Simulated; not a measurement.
**Te4Pt3: lattice vibrations and screening**

This session takes Te4Pt3 and sets out to relax to small forces and stress, compute the phonons at Γ and, if it has a gap, its response to an electric field and read the electric field gradients at the nuclei.

Computed with an electronic-structure code (DFT PBEsol, scalar-relativistic, plane waves, PAW, unless a step's input says otherwise).

2 further runs of the same task are left out: 2 set aside as unsound or not needed.

**The experiment to reproduce.**

“Unveiling the Mechanisms Ruling the Efficient Hydrogen Evolution Reaction with Mitrofanovite Pt3Te4”, 2021, pmc:8436201 reports, for a bulk crystal of Te4Pt3: lattice constant a 3.99 Å; lattice constant c 35.4 Å.

The results are compared with them further down.

## 1. The structure to begin with

Symmetry: R-3m, No. 166, trigonal system. Conventional cell: a = 3.996 Å, b = 3.996 Å, c = 35.185 Å, α = 90.00°, β = 90.00°, γ = 120.00°. Te (site symmetry 3m) has 3 Pt at 2.61 Å in its first shell of neighbours. Te (site symmetry 3m) has 3 Pt at 2.68 Å in its first shell of neighbours. Pt (site symmetry -3m) has 6 Te at 2.68 Å in its first shell of neighbours. Pt (site symmetry 3m) is surrounded by 3 Te at 2.61 Å and 3 Pt at 2.72 Å.

Structure file:

```cif
data_structure
_symmetry_space_group_name_H-M 'P 1'
_symmetry_Int_Tables_number 1
_cell_length_a 11.9531
_cell_length_b 11.9531
_cell_length_c 11.9531
_cell_angle_alpha 19.243
_cell_angle_beta 19.243
_cell_angle_gamma 19.243
_cell_volume 162.15
loop_
_atom_site_label
_atom_site_type_symbol
_atom_site_fract_x
_atom_site_fract_y
_atom_site_fract_z
_atom_site_occupancy
Te1 Te 0.44521 0.44521 0.44521 1
Te2 Te 0.55479 0.55479 0.55479 1
Te3 Te 0.29448 0.29448 0.29448 1
Te4 Te 0.70552 0.70552 0.70552 1
Pt1 Pt 0.00000 0.00000 0.00000 1
Pt2 Pt 0.14632 0.14632 0.14632 1
Pt3 Pt 0.85368 0.85368 0.85368 1
```

This cell was relaxed beforehand with the same method: volume 23.16 Å³/atom, gap on the mesh none (metal).

## 2. A stricter relaxation, with the smearing for a metal

The response runs start from a cell at rest, found with their own mesh and filling of the bands.

input.yaml

```yaml
crystal:
  lattice:
    - [1.9977783564, 1.1534178719, 11.7283551091]
    - [-1.9977783564, 1.1534178719, 11.7283551091]
    - [0.0, -2.3068357437, 11.7283551091]
  atoms:
    - { symbol: Te, position: [0.4452064741, 0.4452064741, 0.4452064741] }
    - { symbol: Te, position: [0.5547935259, 0.5547935259, 0.5547935259] }
    - { symbol: Te, position: [0.2944755271, 0.2944755271, 0.2944755271] }
    - { symbol: Te, position: [0.7055244729, 0.7055244729, 0.7055244729] }
    - { symbol: Pt, position: [0.0, 0.0, 0.0] }
    - { symbol: Pt, position: [0.1463152596, 0.1463152596, 0.1463152596] }
    - { symbol: Pt, position: [0.8536847404, 0.8536847404, 0.8536847404] }
basis:
  ecutwfc: 420
kpoints:
  mp_grid: { grid: [12, 12, 12] }
hamiltonian:
  xc: pbesol
scf:
  occupations: { method: fermi_dirac, width: 0.15 }
output:
  forces: true
  stress: true
  eigenvalues: true
relax:
  adjacent_minimum: "off"
  f_tol: 0.001
  max_steps: 60
  cell: { stress_tol: 0.01 }
```

The run is started by

```bash
$ dft run input.yaml --threads 4 --pin off --max-ram 10240MiB --backend cpu --events-out ev --progress --plain --runs-dir out
```

Output:

```text
Warning: RAYON_NUM_THREADS=4 ignored (pool sized by the plan → 4); use --threads N
basis.fft_grid_basis auto: the FFT boxes are laid along the combinations [[1, 0, -1], [0, 1, -1], [0, 0, 1]] of the cell's own vectors, 3.996, 3.996 and 11.953 Å long. The dense box has 27×27×80 points. Along the cell's own vectors, as sized, it would have 80×80×80, 8.78 times as many. Of the 12 symmetry operations that the crystal satisfies within crystal.symmetry.tolerance (time reversal apart; of a slab, those that keep its plane) the dense box along the cell's own vectors carries 12, and the one as laid loses 8 of those. basis.fft_grid_basis: typed keeps the cell's own vectors: state it where this run's energies or levels are differenced outside the engine with another run's, or held beside a run that keeps those vectors.
band count auto-derived: 72 (N_el = 118.0; filled up to band 59; 71 by the electrons, moments and atoms)
Engine: dft, x86_64-unknown-linux-gnu
Pseudopotentials: kind: paw
Pseudopotential: Te, paw, valence charge 16, recommended cutoff 420 eV (normal), Te.paw
Pseudopotential: Pt, paw, valence charge 18, recommended cutoff 420 eV (normal), Pt.paw
Functional definition: PBEsol
  exchange = pbesol_x
  correlation = pbesol_c
Crystal: 7 atoms, lattice volume = 162.152 Å³
Basis set: ecut = 420 eV, 3165 PW (Γ), FFT grids on a1−a3, a2−a3, a3, exchange–correlation on 54×54×160 points (8 copies of the dense FFT grid, shifted against one another)
Bands: 72, of which v1, the nominal top of the filled ones, is band 59 counted from 1 (58 counted from 0)
Symmetry: 12 space group operations
Space group: R-3m (ITA 166), of the structure as read, at distance tolerance 5.5e-5 Å
k-points: 189 of 1728
Non-local potential: Te, projectors of the file, l = 0: 2, l = 1: 2, l = 2: 2, l = 3: 2
Non-local potential: Pt, projectors of the file, l = 0: 3, l = 1: 2, l = 2: 2, l = 3: 1
PAW form: soft (Blöchl's): semilocal exchange-correlation on the pseudo side does not see the compensation charge
PAW frozen core: Te, regenerated for the run's functional, and the local potential with it (the file was generated under x = pbe(κ = 0.804, μ = 0.2195149727645171), c = pbe(β = 0.06672455060314922))
PAW frozen core: Pt, regenerated for the run's functional, and the local potential with it (the file was generated under x = pbe(κ = 0.804, μ = 0.2195149727645171), c = pbe(β = 0.06672455060314922))
PAW one-centre angular grid: Te, 590 points (default); XC on 64 Gauss nodes
PAW one-centre angular grid: Pt, 590 points (default); XC on 64 Gauss nodes
Initial density: superposition of atomic densities (neutral atoms: chi_scale 0, normalization atom), corrected by the library's trained network
Initial wavefunctions: pseudopotential atomic-orbital guess
Functional: x = pbesol(κ = 0.804, μ = 0.12345679012345678), c = pbesol(β = 0.046)
SCF iter   1: F=—  HF=-64760.284085 eV  |F-HF|=—  |Δ(HF+E_count)|=         —  Δρ=4.86e-3  dr2=9.64e-2  ethr=1.77e-3  ⟨swp⟩=6.5  Hψ=51387  notcnv=0  defer=154
preconditioner: auto → LDOS  [metal: Δε(μ)=0.016 eV  Ē_g=9.120 eV  σ=0.150 eV  W_gap=0.03  n_scr=50 (ndim 8)  ℏωp=21.4 eV  f_vac=0.014  D(μ)=2.28/eV (n_scr^D=4)  β→1.0]
SCF iter   2: F=—  HF=-64760.283300 eV  |F-HF|=—  |Δ(HF+E_count)|=   7.85e-4  Δρ=4.30e-3  dr2=4.43e-2  ethr=8.17e-5  ⟨swp⟩=2.0  Hψ=25568  notcnv=0  defer=244
SCF iter   3: F=—  HF=-64760.270560 eV  |F-HF|=—  |Δ(HF+E_count)|=   1.27e-2  Δρ=1.04e-3  dr2=2.52e-3  ethr=3.76e-5  ⟨swp⟩=2.0  Hψ=22159  notcnv=0  defer=244
SCF iter   4: F=—  HF=-64760.269843 eV  |F-HF|=—  |Δ(HF+E_count)|=   7.17e-4  Δρ=1.43e-4  dr2=3.34e-5  ethr=2.14e-6  ⟨swp⟩=2.0  Hψ=22122  notcnv=0  defer=244
SCF iter   5: F=—  HF=-64760.269822 eV  |F-HF|=—  |Δ(HF+E_count)|=   2.11e-5  Δρ=4.06e-5  dr2=3.35e-6  ethr=2.83e-8  ⟨swp⟩=2.0  Hψ=22369  notcnv=0  defer=211
SCF iter   6: F=—  HF=-64760.269822 eV  |F-HF|=—  |Δ(HF+E_count)|=   1.17e-7  Δρ=1.20e-5  dr2=2.72e-7  ethr=2.84e-9  ⟨swp⟩=2.2  Hψ=19754  notcnv=0  defer=202
SCF iter   7: F=-64760.269822 eV  HF=-64760.269822 eV  |F-HF|=1.01e-9  |Δ(HF+E_count)|=   1.98e-8  Δρ=2.73e-6  dr2=6.89e-9  ethr=8.47e-11  ⟨swp⟩=11.4  Hψ=58158  notcnv=0
SCF 1 converged in 7 iterations: F = -64760.269822 eV  dr2 = 6.89e-9
relax step   1: F+E_penalty+E_count = -64760.26982176 eV  Δ(F+E_penalty+E_count) = +0.000e0 eV  max|allowed force component| = 2.053e-2 eV/Å  Δτ_max = 0.0000 Å  P = +0.111 GPa  Ω = 162.152 Å³  (7 SCF iters, dr2 threshold 1.00e-7 eV, accepted)
Crystal: 7 atoms, lattice volume = 162.347 Å³
Initial density: handed on by an earlier stage of this run
Initial wavefunctions: those handed on with the density
iter 1 solved again at ethr=5.67e-8 eV; its pass at ethr=3.10e-3 eV (dr2=6.69e-5 eV) is discarded
SCF iter   1: F=—  HF=-64760.269584 eV  |F-HF|=—  |Δ(HF+E_count)|=         —  Δρ=2.28e-4  dr2=8.96e-5  ethr=5.67e-8  ⟨swp⟩=3.0  Hψ=56761  notcnv=0
preconditioner: auto → LDOS  [metal: Δε(μ)=0.006 eV  Ē_g=9.117 eV  σ=0.150 eV  W_gap=0.01  n_scr=50 (ndim 8)  ℏωp=21.4 eV  f_vac=0.011  D(μ)=2.30/eV (n_scr^D=4)  β→1.0]
SCF iter   2: F=—  HF=-64760.269580 eV  |F-HF|=—  |Δ(HF+E_count)|=   3.82e-6  Δρ=1.48e-4  dr2=6.84e-5  ethr=5.67e-8  ⟨swp⟩=2.0  Hψ=24262  notcnv=0
SCF iter   3: F=—  HF=-64760.269564 eV  |F-HF|=—  |Δ(HF+E_count)|=   1.64e-5  Δρ=3.80e-5  dr2=3.25e-6  ethr=5.67e-8  ⟨swp⟩=2.0  Hψ=17504  notcnv=0
SCF iter   4: F=—  HF=-64760.269556 eV  |F-HF|=—  |Δ(HF+E_count)|=   7.96e-6  Δρ=6.08e-6  dr2=7.45e-8  ethr=2.76e-9  ⟨swp⟩=2.0  Hψ=23630  notcnv=0
SCF iter   5: F=-64760.269556 eV  HF=-64760.269556 eV  |F-HF|=1.96e-9  |Δ(HF+E_count)|=   1.49e-8  Δρ=1.45e-6  dr2=3.36e-9  ethr=3.07e-11  ⟨swp⟩=6.7  Hψ=52378  notcnv=0
SCF 2 converged in 5 iterations: F = -64760.269556 eV  dr2 = 3.36e-9
relax step   2: F+E_penalty+E_count = -64760.26955606 eV  Δ(F+E_penalty+E_count) = +2.657e-4 eV  max|allowed force component| = 3.830e-2 eV/Å  Δτ_max = 0.0051 Å  P = -0.201 GPa  Ω = 162.347 Å³  energy of the carried Pulay correction = -5.339e-5 eV  (5 SCF iters, dr2 threshold 3.62e-8 eV, rejected (line search))
Crystal: 7 atoms, lattice volume = 162.367 Å³
Basis set: ecut = 420 eV, 3177 PW (Γ), FFT grids on a1−a3, a2−a3, a3, exchange–correlation on 54×54×160 points (8 copies of the dense FFT grid, shifted against one another)
iter 1 solved again at ethr=4.20e-8 eV; its pass at ethr=3.10e-3 eV (dr2=4.95e-5 eV) is discarded
SCF iter   1: F=—  HF=-64760.269842 eV  |F-HF|=—  |Δ(HF+E_count)|=         —  Δρ=2.34e-4  dr2=5.06e-5  ethr=4.20e-8  ⟨swp⟩=3.0  Hψ=58143  notcnv=0
preconditioner: auto → LDOS  [metal: Δε(μ)=0.005 eV  Ē_g=9.125 eV  σ=0.150 eV  W_gap=0.01  n_scr=50 (ndim 8)  ℏωp=21.4 eV  f_vac=0.011  D(μ)=2.29/eV (n_scr^D=4)  β→1.0]
SCF iter   2: F=—  HF=-64760.269831 eV  |F-HF|=—  |Δ(HF+E_count)|=   1.09e-5  Δρ=9.94e-5  dr2=3.03e-5  ethr=4.20e-8  ⟨swp⟩=2.0  Hψ=23016  notcnv=0
SCF iter   3: F=—  HF=-64760.269823 eV  |F-HF|=—  |Δ(HF+E_count)|=   8.01e-6  Δρ=3.40e-5  dr2=2.75e-6  ethr=2.57e-8  ⟨swp⟩=2.0  Hψ=22955  notcnv=0
SCF iter   4: F=—  HF=-64760.269823 eV  |F-HF|=—  |Δ(HF+E_count)|=   6.97e-7  Δρ=5.91e-6  dr2=7.20e-8  ethr=2.33e-9  ⟨swp⟩=2.0  Hψ=17768  notcnv=0
SCF iter   5: F=—  HF=-64760.269823 eV  |F-HF|=—  |Δ(HF+E_count)|=   1.91e-8  Δρ=1.16e-6  dr2=1.57e-9  ethr=6.10e-11  ⟨swp⟩=2.0  Hψ=22903  notcnv=0
SCF iter   6: F=—  HF=-64760.269823 eV  |F-HF|=—  |Δ(HF+E_count)|=  1.31e-10  Δρ=2.82e-7  dr2=8.48e-11  ethr=1.33e-12  ⟨swp⟩=2.0  Hψ=22942  notcnv=0
SCF iter   7: F=—  HF=-64760.269823 eV  |F-HF|=—  |Δ(HF+E_count)|=  5.09e-11  Δρ=6.95e-8  dr2=5.43e-12  ethr=1.00e-12  ⟨swp⟩=1.0  Hψ=13608  notcnv=0
SCF iter   8: F=-64760.269823 eV  HF=-64760.269823 eV  |F-HF|=0.00e0  |Δ(HF+E_count)|=  7.28e-12  Δρ=1.95e-8  dr2=8.13e-13  ethr=1.00e-12  ⟨swp⟩=5.6  Hψ=55393  notcnv=0
SCF 3 converged in 8 iterations: F = -64760.269823 eV  dr2 = 8.13e-13
relax step   3: F+E_penalty+E_count = -64760.26982258 eV  Δ(F+E_penalty+E_count) = -8.245e-7 eV  max|allowed force component| = 3.134e-3 eV/Å  Δτ_max = 0.0010 Å  P = -0.034 GPa  Ω = 162.367 Å³  energy of the carried Pulay correction = -5.885e-5 eV  (8 SCF iters, accepted)
[... 9 lines left out ...]
relax step   4: F+E_penalty+E_count = -64760.26987131 eV  Δ(F+E_penalty+E_count) = -4.873e-5 eV  max|allowed force component| = 6.295e-3 eV/Å  Δτ_max = 0.0025 Å  P = -0.007 GPa  Ω = 162.204 Å³  energy of the carried Pulay correction = -1.416e-5 eV  (5 SCF iters, dr2 threshold 3.16e-9 eV, accepted)
[... 8 lines left out ...]
relax step   5: F+E_penalty+E_count = -64760.26986939 eV  Δ(F+E_penalty+E_count) = +1.916e-6 eV  max|allowed force component| = 1.029e-4 eV/Å  Δτ_max = 0.0012 Å  P = +0.000 GPa  Ω = 162.254 Å³  energy of the carried Pulay correction = -2.798e-5 eV  (5 SCF iters, dr2 threshold 2.48e-9 eV, accepted)
Initial wavefunctions: pseudopotential atomic-orbital guess (no wavefunctions were taken with the density)
iter 1 solved again at ethr=1.32e-7 eV; its pass at ethr=3.10e-3 eV (dr2=1.56e-4 eV) is discarded
SCF iter   1: F=—  HF=-64760.269912 eV  |F-HF|=—  |Δ(HF+E_count)|=         —  Δρ=1.20e-6  dr2=6.75e-10  ethr=1.32e-7  ⟨swp⟩=4.0  Hψ=86504  notcnv=0
eigensolver tolerance schedule: the retry pair's looser diagonalisation over-reported the residual by 231545.05 of it (diagonalisation noise at an unbounded share of the residual, at the tolerance the schedule requests for it); recorded, not acted on — ethr = c·dr2/N_el stays at c = 1.0e-1
SCF iter   2: F=—  HF=-64760.269900 eV  |F-HF|=—  |Δ(HF+E_count)|=   1.15e-5  Δρ=6.45e-7  dr2=7.25e-10  ethr=1.00e-12  ⟨swp⟩=4.0  Hψ=41103  notcnv=0
SCF iter   3: F=—  HF=-64760.269900 eV  |F-HF|=—  |Δ(HF+E_count)|=  1.02e-10  Δρ=2.38e-7  dr2=5.19e-11  ethr=1.00e-12  ⟨swp⟩=2.7  Hψ=23164  notcnv=0
SCF iter   4: F=—  HF=-64760.269900 eV  |F-HF|=—  |Δ(HF+E_count)|=  1.46e-11  Δρ=7.80e-8  dr2=1.18e-11  ethr=1.00e-12  ⟨swp⟩=1.0  Hψ=13608  notcnv=0
SCF iter   5: F=-64760.269900 eV  HF=-64760.269900 eV  |F-HF|=0.00e0  |Δ(HF+E_count)|=    0.00e0  Δρ=2.75e-8  dr2=1.81e-12  ethr=1.00e-12  ⟨swp⟩=5.9  Hψ=62690  notcnv=0
SCF 6 converged in 5 iterations: F = -64760.269900 eV  dr2 = 1.81e-12
relax step   6: F+E_penalty+E_count = -64760.26990049 eV  Δ(F+E_penalty+E_count) = -3.110e-5 eV  max|allowed force component| = 1.045e-4 eV/Å  Δτ_max = 0.0000 Å  P = +0.000 GPa  Ω = 162.254 Å³  stress off target by 8.34e-4 GPa  SCF on the basis re-selected at this cell (its energy is not comparable with the rows above)  (5 SCF iters)
basis re-selected at this cell: Δ(F+E_penalty+E_count) = -3.110e-5 eV, ΔP = -0.000 GPa vs the last step (what re-selecting the basis moved, of the pressure what is left beyond the Pulay correction that the steps carried, after the strain that the cell walked since its last selection, with what the two solves' SCF thresholds leave and, on support functions, any second-order correction that the steps lacked; it is no measure of the basis error at this ecutwfc). This SCF's stress stands 8.34e-4 GPa from its target on what of the cell is left free (relax.cell.stress_tol is 1.00e-2 GPa) and its largest allowed force component is 1.05e-4 eV/Å (relax.f_tol is 1.00e-3 eV/Å): within both
SCF converged after 5 iterations
Free energy (F): -64760.269900 eV
Harris-Foulkes:  -64760.269900 eV  (|F-HF|=0.00e0)
Internal energy: -64760.095380 eV  (E = F + TS)
E sigma→0 (E₀):  -64760.182640 eV
Entropy (-TS):   -0.174520 eV (-24.931 meV/atom)
Fermi energy:    14.209791 eV
--- Per-component energies (eV) ---
  E_band       = -1618.745735
  E_kinetic    = 2644.446559
  E_local      = -11539.070741  (includes V_loc(G=0)·N_el)
  E_nonlocal   = -623.496756
  E_hartree    = 5813.149055
  E_xc         = -1278.077711
  E_vxc        = -1328.738867  (∫ρ·V_xc dr)
  E_paw        = -46290.155026  (= ΣΔE_a)
  E_vpaw       = -2398.183776  (= ΣTr[D̂ρ^β])
  E_aug_tail   = -0.000137  (compensation charges beyond the density's cutoff)
  E_ewald      = -13489.250827
  E_core_change = 2.360204  (= ΣΔE_core)
  E_smearing   = -0.174520  (= −TS)
  E_closure    = 0.000000  (closes the sum)
  Σ components = -64760.269900   (vs F -64760.269900, Δ=0.00e0)
--- Forces (eV/Å), atoms counted from 1 ---
  atom   1  Te     0.00000000     0.00000000     0.00010452
  atom   2  Te     0.00000000    -0.00000000    -0.00010452
  atom   3  Te     0.00000000     0.00000000     0.00004777
  atom   4  Te     0.00000000    -0.00000000    -0.00004777
  atom   5  Pt     0.00000000    -0.00000000     0.00000000
  atom   6  Pt     0.00000000     0.00000000     0.00004340
  atom   7  Pt     0.00000000    -0.00000000    -0.00004340
  max |Σ_I F_I| component: 2.17e-19 eV/Å
--- Stress (GPa, compression-positive) ---
        0.000495       0.000000       0.000000
        0.000000       0.000495      -0.000000
        0.000000      -0.000000      -0.000834
  P = ⅓ Tr σ = 0.0001 GPa (0.001 kbar)
--- Band table (eV; the first three rows and the last of 189) ---
  k-point 0: bands = ["-84.8462", "-84.2555", "-84.2330", "-39.0651", "-39.0651", "-38.9882", "-38.5726", "-38.5726", "-38.4337", "-38.4337", "-38.3832", "-38.2860", "-23.1038", "-23.1038", "-23.1015", "-23.1015", "-23.0912", "-23.0912", "-23.0902", "-23.0902", "-23.0899", "-23.0899", "-23.0891", "-23.0890", "-23.0804", "-23.0804", "-23.0772", "-23.0772", "-23.0768", "-23.0768", "-23.0758", "-23.0726", "0.4524", "1.4133", "1.5137", "3.1660", "7.3808", "8.6496", "8.6496", "8.7108", "8.7108", "9.2933", "9.2933", "9.3045", "9.6203", "10.5408", "10.5408", "11.1366", "11.1366", "12.1698", "12.2927", "12.2927", "12.3999", "12.5092", "13.6089", "13.6089", "14.8300", "14.8300", "15.4496", "16.2298", "16.2298", "16.4449", "16.4449", "16.4739", "17.5652", "19.0101", "19.1193", "19.8180", "20.0858", "20.0858", "20.6116", "20.6116"]
  k-point 1: bands = ["-84.8462", "-84.2551", "-84.2333", "-39.0653", "-39.0652", "-38.9881", "-38.5738", "-38.5725", "-38.4420", "-38.4327", "-38.3753", "-38.2861", "-23.1037", "-23.1036", "-23.1016", "-23.1014", "-23.0916", "-23.0911", "-23.0906", "-23.0904", "-23.0900", "-23.0895", "-23.0886", "-23.0879", "-23.0807", "-23.0804", "-23.0775", "-23.0771", "-23.0768", "-23.0766", "-23.0755", "-23.0724", "0.5286", "1.4651", "1.5752", "3.1573", "7.4597", "8.5675", "8.6787", "8.7118", "8.7271", "9.1669", "9.3903", "9.4248", "9.6284", "10.4662", "10.4982", "11.0119", "11.0373", "11.9450", "12.2068", "12.2943", "12.5528", "12.5642", "13.5088", "13.5159", "14.2079", "14.8702", "15.2082", "15.7160", "15.8812", "16.4060", "16.7632", "16.7647", "18.0523", "19.0079", "19.3719", "19.4704", "20.0046", "20.3057", "20.8703", "21.0055"]
  k-point 2: bands = ["-84.8462", "-84.2541", "-84.2343", "-39.0660", "-39.0653", "-38.9881", "-38.5768", "-38.5721", "-38.4586", "-38.4300", "-38.3598", "-38.2866", "-23.1033", "-23.1029", "-23.1020", "-23.1011", "-23.0927", "-23.0914", "-23.0910", "-23.0906", "-23.0892", "-23.0889", "-23.0881", "-23.0864", "-23.0815", "-23.0806", "-23.0778", "-23.0769", "-23.0768", "-23.0761", "-23.0749", "-23.0719", "0.7505", "1.6162", "1.7467", "3.1312", "7.6649", "8.3854", "8.6382", "8.7395", "8.8091", "9.0371", "9.5055", "9.6569", "9.7571", "10.1682", "10.4056", "10.8027", "10.8545", "11.4067", "12.0620", "12.2352", "12.4746", "12.7362", "13.2642", "13.2909", "13.4849", "14.3517", "14.7368", "15.3577", "15.5144", "16.0733", "16.7542", "17.1561", "18.1161", "19.1002", "19.5625", "20.0034", "20.1157", "20.2613", "20.8475", "21.1749"]
  k-point 188: bands = ["-84.8462", "-84.2555", "-84.2330", "-39.0651", "-39.0651", "-38.9882", "-38.5726", "-38.5726", "-38.4337", "-38.4337", "-38.3832", "-38.2860", "-23.1039", "-23.1039", "-23.1014", "-23.1014", "-23.0912", "-23.0912", "-23.0901", "-23.0901", "-23.0899", "-23.0899", "-23.0891", "-23.0890", "-23.0804", "-23.0804", "-23.0774", "-23.0774", "-23.0766", "-23.0766", "-23.0758", "-23.0727", "0.5360", "0.9799", "2.0782", "2.8857", "8.1161", "8.2558", "8.6656", "8.6656", "8.6920", "8.6920", "9.2974", "9.2974", "9.8655", "10.5391", "10.5391", "11.1396", "11.1396", "11.8701", "12.2848", "12.2848", "12.4617", "13.5399", "13.5880", "13.5880", "14.3037", "15.0467", "15.0467", "15.6687", "15.6687", "16.8813", "16.8813", "17.1838", "17.5562", "18.3819", "19.8155", "19.8675", "19.8767", "19.8767", "20.7089", "20.7089"]
--- Relaxed structure (5 steps of the walk, 4 accepted, 1 SCFs on fresh bases) ---
  F+E_penalty+E_count = -64760.26990049 eV   max|allowed force component| = 1.045e-4 eV/Å   (the final SCF, on the basis selected at the relaxed cell)
  cell:  # Å, volume = 162.2543 Å³
    - [1.9982392496778825, 1.1536839687234717, 11.730338041354324]
    - [-1.9982392496778825, 1.1536839687234717, 11.730338041354324]
    - [-1.2492654729152711e-33, -2.3073679373969367, 11.730338041359241]
  atoms:
    - { symbol: Te, position: [0.4451732057523381, 0.4451732057523381, 0.4451732057523381] }
    - { symbol: Te, position: [0.5548267942476619, 0.5548267942476619, 0.5548267942476619] }
    - { symbol: Te, position: [0.2944642120513007, 0.2944642120513007, 0.29446421205130063] }
    - { symbol: Te, position: [0.7055357879486993, 0.7055357879486993, 0.7055357879486993] }
    - { symbol: Pt, position: [-2.201019426846473e-21, -2.2010194268472204e-21, -2.201019426857905e-21] }
    - { symbol: Pt, position: [0.14633645436008486, 0.14633645436008486, 0.14633645436008488] }
    - { symbol: Pt, position: [0.8536635456399151, 0.8536635456399151, 0.8536635456399149] }
```

Wall time 2.8 min (4 threads of Intel Xeon Platinum 8259CL at 2.50GHz (Skylake/Cascade Lake), shared host); peak memory 1.7 GiB.

Relaxation path:

```csv
step,E - E(step 1) (eV/cell),largest force component (eV/Å),pressure (GPa),volume (Å³)
1,0.0000,0.0205,0.11,162.15
2,0.0003,0.0383,-0.20,162.35
3,0.0000,0.0031,-0.03,162.37
4,0.0000,0.0063,-0.01,162.20
5,0.0000,0.0001,0.00,162.25
6,-0.0001,0.0001,0.00,162.25
```

Step 1 is the start. Step 6 repeats the geometry before it on a plane-wave basis chosen anew for that cell, so its energy need not be comparable with the rows above. Step 2 was tried and not accepted.

Lengths and angles in the start's conventional setting:

|  | before | after | change |
| --- | --- | --- | --- |
| a (Å) | 3.996 | 3.996 | 0.0 % |
| b (Å) | 3.996 | 3.996 | 0.0 % |
| c (Å) | 35.185 | 35.191 | 0.0 % |
| volume (Å³/atom) | 23.16 | 23.18 | +0.1 % |
| shortest distance (Å) | 2.606 | 2.607 | +0.1 % |
| space group (0.01 Å) | R-3m | R-3m | same |

The run keeps the 12 symmetry operations of the start, so it could not have lowered the symmetry.

[end of part 1 of 2]
